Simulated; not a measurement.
# BaTiO3: magnetic states, part 2 of 2

Aim, for BaTiO3: find which magnetic order is lowest.

DFT PBE, scalar-relativistic, plane waves, PAW for the base; runs at other levels say so in their headings and inputs. Steps at another level of theory say so in their titles or inputs.

## 6. Start: large parallel starting moments, with U = 1 eV

Input file input.yaml:

```yaml
crystal:
  lattice:
    - [3.9841, 0.0, 0.0]
    - [0.0, 2.83705, 2.8458]
    - [0.0, -2.83705, 2.8458]
  atoms:
    - { symbol: Ba, position: [0.0, 0.0, 0.0] }
    - { symbol: Ti, position: [0.5, 0.5079, 0.5079], spin: 2.5 }
    - { symbol: O, position: [0.0, 0.4921, 0.4921] }
    - { symbol: O, position: [0.5, 0.50251, 0.99371] }
    - { symbol: O, position: [0.5, 0.99371, 0.50251] }
basis:
  ecutwfc: 420
kpoints:
  mp_grid: { grid: [8, 8, 8] }
hamiltonian:
  xc: pbe
  hubbard: { sites: [{ species: Ti, l: d, u_eff: 1.0 }] }
scf:
  occupations: { method: gaussian, width: 0.05 }
output:
  forces: true
  stress: true
  eigenvalues: true
  populations: true
magnetization:
  spin_polarized: true
```

Run with:

```console
dft run input.yaml --threads 1 --pin off --max-ram 2560MiB --backend cpu --events-out ev --progress --plain --runs-dir out
```

The program printed, cut to the lines that bear on the results:

```text
Warning: where an SCF of this run starts from atoms to list the orders of its open shells, Ti (site 1, from 0) starts with 2.00 μB on its 3d shell, in the place of the 2.50 μB that the deck gives it: its open shells can hold no more by Hund's first rule. To start from spheres of the given [...]
Warning: RAYON_NUM_THREADS=1 ignored (pool sized by the plan → 1); use --threads N
Ba: projections on atomic orbitals take those of the free atom [Kr 4d10] 5s2 5p6 6s2, of charge +0.00 (hamiltonian.pseudopotentials.projection_atoms); the dataset's partial waves leave at most 9.7e-6 of an orbital's norm unspanned inside its sphere
Ti: projections on atomic orbitals take those of the free atom [Ne] 3s2 3p6 3d2 4s2, of charge +0.00 (hamiltonian.pseudopotentials.projection_atoms); the dataset's partial waves leave at most 4.1e-7 of an orbital's norm unspanned inside its sphere
O: projections on atomic orbitals take those of the free atom [He] 2s2 2p4, of charge +0.00 (hamiltonian.pseudopotentials.projection_atoms); the dataset's partial waves leave at most 1.9e-8 of an orbital's norm unspanned inside its sphere
[...]
Pseudopotentials: kind: paw
[...]
WARN: the starting moments were not kept: the SCF closed with an absolute magnetisation of 2.5e-6 μB, where they sum to 2.5 μB in size (1 site). That is at most 0.1 of that sum. Measured as dr2_m measures the in/out step, that magnetisation stands 1.7e-12 eV from none, at or under the [...]
Spin contamination: 0.0000 ħ² per cell (⟨S²⟩ above its minimum at these occupations)
Per-site moments (μB) at R_I (Å): [(2.2304127874362507e-9, 1.1553449985), (-5.228314946386163e-7, 0.8052931492784361), (4.967653806180132e-7, 0.8225574902691973), (3.688369882245525e-7, 0.8052931492784361), (3.688369880896664e-7, 0.8052931492784361)]
Free energy (F): -10158.681101 eV
[...]
E sigma→0 (E₀):  -10158.681101 eV
Fermi energy:    11.279200 eV
[...]
--- Forces (eV/Å), atoms counted from 1 ---
  atom   1  Ba    -0.00000000     0.00000000     0.09072497
  atom   2  Ti    -0.00000000     0.00000000     0.15646282
  atom   3  O     -0.00000000     0.00000000     0.09401746
  atom   4  O     -0.00000000    -0.00176311    -0.17060211
  atom   5  O     -0.00000000     0.00176311    -0.17060211
[...]
--- Stress (GPa, compression-positive) ---
        2.886193       0.000000       0.000000
        0.000000       2.216295      -0.000000
        0.000000      -0.000000       1.511178
  P = ⅓ Tr σ = 2.2046 GPa (22.046 kbar)
--- Band table (eV; the first three rows and the last of 210) ---
[... band rows left out ...]
[...]
Occupation matrices written to <dir>
--- Löwdin populations: 5 sites ---
  site symbol       q [e]    m [muB]
     0     Ba      8.2258    -0.0000
     1     Ti     10.7462    -0.0000
     2      O      6.8846     0.0000
     3      O      6.8914     0.0000
     4      O      6.8914     0.0000
  spilling = 0.009014 (of n_electrons = 40.000000)
```

It took 91 s on 1 thread of Intel Xeon Platinum 8488C (Sapphire Rapids), shared host; peak memory 1.2 GiB.

Read-out: -2031.7362 eV/atom at zero smearing, pressure 2.20 GPa, largest force 0.171 eV/Å and a gap of 1.95 eV on the mesh. The moments have vanished. The log warns that the starting moments were lost.

## 7. Start: no spin polarisation, with U = 4 eV

Changes to input.yaml since step 6:

```diff
@@ -7,3 +7,3 @@
     - { symbol: Ba, position: [0.0, 0.0, 0.0] }
-    - { symbol: Ti, position: [0.5, 0.5079, 0.5079], spin: 2.5 }
+    - { symbol: Ti, position: [0.5, 0.5079, 0.5079] }
     - { symbol: O, position: [0.0, 0.4921, 0.4921] }
@@ -17,3 +17,3 @@
   xc: pbe
-  hubbard: { sites: [{ species: Ti, l: d, u_eff: 1.0 }] }
+  hubbard: { sites: [{ species: Ti, l: d, u_eff: 4.0 }] }
 scf:
@@ -24,4 +24 @@
   eigenvalues: true
-  populations: true
-magnetization:
-  spin_polarized: true
```

Run with:

```console
dft run input.yaml --threads 1 --pin off --max-ram 2560MiB --backend cpu --events-out ev --progress --plain --runs-dir out
```

The program printed, cut to the lines that bear on the results:

```text
Warning: RAYON_NUM_THREADS=1 ignored (pool sized by the plan → 1); use --threads N
Ba: projections on atomic orbitals take those of the free atom [Kr 4d10] 5s2 5p6 6s2, of charge +0.00 (hamiltonian.pseudopotentials.projection_atoms); the dataset's partial waves leave at most 9.7e-6 of an orbital's norm unspanned inside its sphere
Ti: projections on atomic orbitals take those of the free atom [Ne] 3s2 3p6 3d2 4s2, of charge +0.00 (hamiltonian.pseudopotentials.projection_atoms); the dataset's partial waves leave at most 4.1e-7 of an orbital's norm unspanned inside its sphere
O: projections on atomic orbitals take those of the free atom [He] 2s2 2p4, of charge +0.00 (hamiltonian.pseudopotentials.projection_atoms); the dataset's partial waves leave at most 1.9e-8 of an orbital's norm unspanned inside its sphere
[...]
Pseudopotentials: kind: paw
[...]
SCF iter  10: F=-10156.101574 eV  HF=-10156.101574 eV  |F-HF|=2.06e-9  |Δ(HF+E_count)|=   6.68e-8  Δρ=1.69e-6  dr2=2.15e-9  ethr=2.50e-10  ⟨swp⟩=11.2  Hψ=12737  notcnv=0
[...]
SCF converged after 10 iterations
Free energy (F): -10156.101574 eV
[...]
E sigma→0 (E₀):  -10156.101574 eV
Fermi energy:    11.586639 eV
[...]
--- Forces (eV/Å), atoms counted from 1 ---
  atom   1  Ba    -0.00000000     0.00000000     0.09799619
  atom   2  Ti    -0.00000000     0.00000000     0.01068243
  atom   3  O     -0.00000000     0.00000000     0.10586899
  atom   4  O     -0.00000000    -0.04949697    -0.10727650
  atom   5  O     -0.00000000     0.04949697    -0.10727650
[...]
--- Stress (GPa, compression-positive) ---
        3.854564       0.000000       0.000000
        0.000000       3.170547      -0.000000
        0.000000      -0.000000       2.467607
  P = ⅓ Tr σ = 3.1642 GPa (31.642 kbar)
--- Band table (eV; the first three rows and the last of 105) ---
[... band rows left out ...]
[...]
Occupation matrices written to <dir>
```

It took 18 s on 1 thread of Intel Xeon Platinum 8488C (Sapphire Rapids), shared host; peak memory 0.63 GiB.

Result: -2031.2203 eV/atom at zero smearing, pressure 3.16 GPa, largest force 0.118 eV/Å and a gap of 2.30 eV on the mesh.

## 8. Magnetic start with U = 4 eV: large parallel starting moments

Changes to input.yaml since step 7:

```diff
@@ -7,3 +7,3 @@
     - { symbol: Ba, position: [0.0, 0.0, 0.0] }
-    - { symbol: Ti, position: [0.5, 0.5079, 0.5079] }
+    - { symbol: Ti, position: [0.5, 0.5079, 0.5079], spin: 2.5 }
     - { symbol: O, position: [0.0, 0.4921, 0.4921] }
@@ -24 +24,4 @@
   eigenvalues: true
+  populations: true
+magnetization:
+  spin_polarized: true
```

Run with:

```console
dft run input.yaml --threads 1 --pin off --max-ram 2560MiB --backend cpu --events-out ev --progress --plain --runs-dir out
```

The program printed, cut to the lines that bear on the results:

```text
Warning: where an SCF of this run starts from atoms to list the orders of its open shells, Ti (site 1, from 0) starts with 2.00 μB on its 3d shell, in the place of the 2.50 μB that the deck gives it: its open shells can hold no more by Hund's first rule. To start from spheres of the given [...]
Warning: RAYON_NUM_THREADS=1 ignored (pool sized by the plan → 1); use --threads N
Ba: projections on atomic orbitals take those of the free atom [Kr 4d10] 5s2 5p6 6s2, of charge +0.00 (hamiltonian.pseudopotentials.projection_atoms); the dataset's partial waves leave at most 9.7e-6 of an orbital's norm unspanned inside its sphere
Ti: projections on atomic orbitals take those of the free atom [Ne] 3s2 3p6 3d2 4s2, of charge +0.00 (hamiltonian.pseudopotentials.projection_atoms); the dataset's partial waves leave at most 4.1e-7 of an orbital's norm unspanned inside its sphere
O: projections on atomic orbitals take those of the free atom [He] 2s2 2p4, of charge +0.00 (hamiltonian.pseudopotentials.projection_atoms); the dataset's partial waves leave at most 1.9e-8 of an orbital's norm unspanned inside its sphere
[...]
Pseudopotentials: kind: paw
[...]
WARN: the starting moments were not kept: the SCF closed with an absolute magnetisation of 5.0e-6 μB, where they sum to 2.5 μB in size (1 site). That is at most 0.1 of that sum. Measured as dr2_m measures the in/out step, that magnetisation stands 5.0e-12 eV from none, at or under the [...]
Per-site moments (μB) at R_I (Å): [(4.195643331130508e-8, 1.1553449985), (6.028139349643009e-7, 0.8052931492784361), (-3.976956945418148e-7, 0.8225574902691973), (-4.794154974534772e-7, 0.8052931492784361), (-4.794154975078173e-7, 0.8052931492784361)]
Free energy (F): -10156.101574 eV
[...]
E sigma→0 (E₀):  -10156.101574 eV
Fermi energy:    11.586650 eV
[...]
--- Forces (eV/Å), atoms counted from 1 ---
  atom   1  Ba    -0.00000000     0.00000000     0.09799660
  atom   2  Ti    -0.00000000     0.00000000     0.01068497
  atom   3  O     -0.00000000     0.00000000     0.10586895
  atom   4  O     -0.00000000    -0.04949716    -0.10727654
  atom   5  O     -0.00000000     0.04949716    -0.10727654
[...]
--- Stress (GPa, compression-positive) ---
        3.854631       0.000000       0.000000
        0.000000       3.170546      -0.000000
        0.000000      -0.000000       2.467602
  P = ⅓ Tr σ = 3.1643 GPa (31.643 kbar)
--- Band table (eV; the first three rows and the last of 210) ---
[... band rows left out ...]
[...]
Occupation matrices written to <dir>
--- Löwdin populations: 5 sites ---
  site symbol       q [e]    m [muB]
     0     Ba      8.2303     0.0000
     1     Ti     10.6193     0.0000
     2      O      6.9200    -0.0000
     3      O      6.9265    -0.0000
     4      O      6.9265    -0.0000
  spilling = 0.009435 (of n_electrons = 40.000000)
```

Run time: 94 s. Hardware: 1 thread of Intel Xeon Platinum 8488C (Sapphire Rapids), shared host; peak memory 1.2 GiB.

Read-out: -2031.2203 eV/atom at zero smearing, pressure 3.16 GPa, largest force 0.118 eV/Å and a gap of 2.30 eV on the mesh. The moments have vanished. The log warns that the starting moments were lost.

## 9. Which state is lowest with U = 4 eV

All runs keep the base geometry. Energies are extrapolated to zero smearing. Site moments are spin moments in atom-centred spheres that scale with the neighbour distance.

```
                          start                    ends  energy above the lowest (meV/atom)  site moments (μB)  gap on the mesh (eV)  pressure (GPa)  CPU time
                        no spin  non-magnetic (imposed)                                0.00               none                  2.30             3.2      18 s
large parallel starting moments            non-magnetic                                0.00     none over 0.05                  2.30             3.2      94 s
```

## 10. What came out

The summary covers parts 1 to 2.

| quantity | value |
| --- | --- |
| magnetic state | non-magnetic from all starts in the table |
| large parallel starting moments with U = 1 eV | pressure 2.2 GPa, gap on the mesh 1.95 eV, moments lost |
| magnetic state with U = 4 eV | non-magnetic from all starts in the table |

No start in the table keeps a moment. No start in the table with U = 4 eV keeps a moment.
